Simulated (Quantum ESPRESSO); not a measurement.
Pa: Wannier functions under several settings

```
Pa
1.0
    -1.96250    1.96250    1.61900
     1.96250   -1.96250    1.61900
     1.96250    1.96250   -1.61900
Pa
1
Direct
  0.00000 0.00000 0.00000
```

All runs used Quantum ESPRESSO 7.5; potentials unnamed-code NC SR PBE actinides with PseudoDojo; k mesh 9 × 9 × 9; given cell; no spin polarisation; cutoff 1116 eV; occupations fermi-dirac, width 0.05 eV.

```csv
level,start,Wannier mesh,spread a function (Å²),RMS miss of the bands (meV)
PBE,atomic projections with disentanglement,7 × 7 × 7,1.12,22
PBE,"atomic projections with disentanglement, not minimised",7 × 7 × 7,1.46,28
PBE,SCDM with an erfc weight,7 × 7 × 7,?,?
```

Task: What stands in the row left open?

Result: Spread a function 1.90 Å²; RMS miss of the bands 94 meV.

Caveats: the Wannier minimisation didn't converge (some runs).

Time and hardware: 3 timed runs behind this needed 7.7 to 12 min of wall time each, on one thread of Intel Xeon Platinum 8488C (Sapphire Rapids). The hosts were shared with other jobs, which can slow a run.
